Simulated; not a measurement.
# CH3Ge+ (singlet): inputs that go wrong

2 inputs are run for CH3Ge+ (singlet) as typed; the log has to tell whether the result can be used and what must change.

Method: the settings change from run to run; program: unnamed code, Gaussian basis.

26 further runs of the same task are left out: 1 for a known fault of the program, 10 that didn't finish, 15 set aside as unsound or not needed.

**1. What is computed**

The geometry is a PBE0/def2-TZVP stationary point (not a proven minimum) of the parent state, kept for this charge and spin. No spin-orbit coupling is included. The filled d shell of Ge may be among the frozen orbitals whatever the setting's name suggests; the logs give the count.

5 atoms, charge 1, spin multiplicity 1.

Atoms are counted from 1 here; the program's logs count them from 0.

Bond lengths: Ge1–C2 1.989 Å, C2–H3 1.100 Å, C2–H4 1.093 Å, C2–H5 1.093 Å. Angles: Ge1–C2–H3 104.9°, Ge1–C2–H4 113.6°, Ge1–C2–H5 113.6°, H3–C2–H4 107.2°, H3–C2–H5 107.2°, H4–C2–H5 109.9°.

**2. Input 1**

in.yaml

```yaml
crystal:
  periodic: [false, false, false]
  atoms:
    - {symbol: Ge, position_ang: [0.000048, 0.000000, 0.354437]}
    - {symbol: C, position_ang: [0.010265, 0.000000, -1.634875]}
    - {symbol: H, position_ang: [-1.051269, -0.000009, -1.923563]}
    - {symbol: H, position_ang: [0.462733, 0.894528, -2.069318]}
    - {symbol: H, position_ang: [0.462748, -0.894520, -2.069318]}
basis:
  gaussian: {orbitals: STO-3G}
total_charge: 1
magnetization: {spin_polarized: false}
hamiltonian: {pseudopotentials: {relativity: none}}
correlation: {method: fic_mrcisd_q, electrons: outside_noble_gas}
```

On the command line:

```bash
$ dft run in.yaml --threads 1 --pin off --events-out ev --progress --plain --max-ram 2393MiB
```

Standard output:

```text
Error: this correlation method needs an active space: name one as the reference
```

Wall time 0.03 s (1 thread of Arm Neoverse V2, shared host).

Diagnosis: The run was refused. This method needs an active space and has none. Fix: add an active_space block.

**3. Input 2**

in.yaml

```yaml
crystal:
  periodic: [false, false, false]
  atoms:
    - {symbol: Ge, position_ang: [0.000048, 0.000000, 0.354437]}
    - {symbol: C, position_ang: [0.010265, 0.000000, -1.634875]}
    - {symbol: H, position_ang: [-1.051269, -0.000009, -1.923563]}
    - {symbol: H, position_ang: [0.462733, 0.894528, -2.069318]}
    - {symbol: H, position_ang: [0.462748, -0.894520, -2.069318]}
basis:
  gaussian: {orbitals: "6-31G*"}
total_charge: 1
correlation: {active_space: {ras: {orbitals: [5, 0, 36], electrons: 11, max_holes: 2, max_particles: 2}, fixed_orbitals: true}}
output: {forces: true}
```

Same command.

Standard output:

```text
Functional definition: HF
  name "HF"
  cite "Fock, Z. Phys. 61, 126 (1930) doi:10.1007/BF01340294"
  parent pbe
  exchange = exact_x
  correlation = 0
548 factors; integrals over basis functions are off by at most 6.4e-4 eV
mean field evaluation 1: about -57530.7901 eV, gradient 4.3e1 eV
mean field evaluation 2: about -57530.8069 eV, gradient 4.3e1 eV
mean field evaluation 4: about -57535.8416 eV, gradient 2.8e0 eV
mean field evaluation 8: about -57535.8930 eV, gradient 6.9e-2 eV
mean field -57535.89303484 eV, -2114.4050698015 hartree, gradient 2.3e-6 eV, S^2 0.000000; 0 other end points of the search recorded, 0 dependent functions left out
reference -57535.89303484 eV, -2114.4050698015 hartree; 20, 20 occupied and 36, 36 virtual orbitals, 548 factors
Error: 11 electrons in 41 orbitals form no window around the highest filled level of the reference
```

Run time: 0.42 s. Hardware: 1 thread of Arm Neoverse V2, shared host.

What is wrong: The run stopped with an error. The electron count of the restricted space is wrong. Fix: count the correlated electrons again.

**4. How the runs ended**

| input | level | ended | cause | time |
| --- | --- | --- | --- | --- |
| 1 | 'fic_mrcisd_q'/STO-3G | refused | this method needs an active space and has none | 0.03 s |
| 2 | CISD/6-31G* | stopped by an error | the electron count of the restricted space is wrong | 0.42 s |

1 refused, 1 stopped by an error.
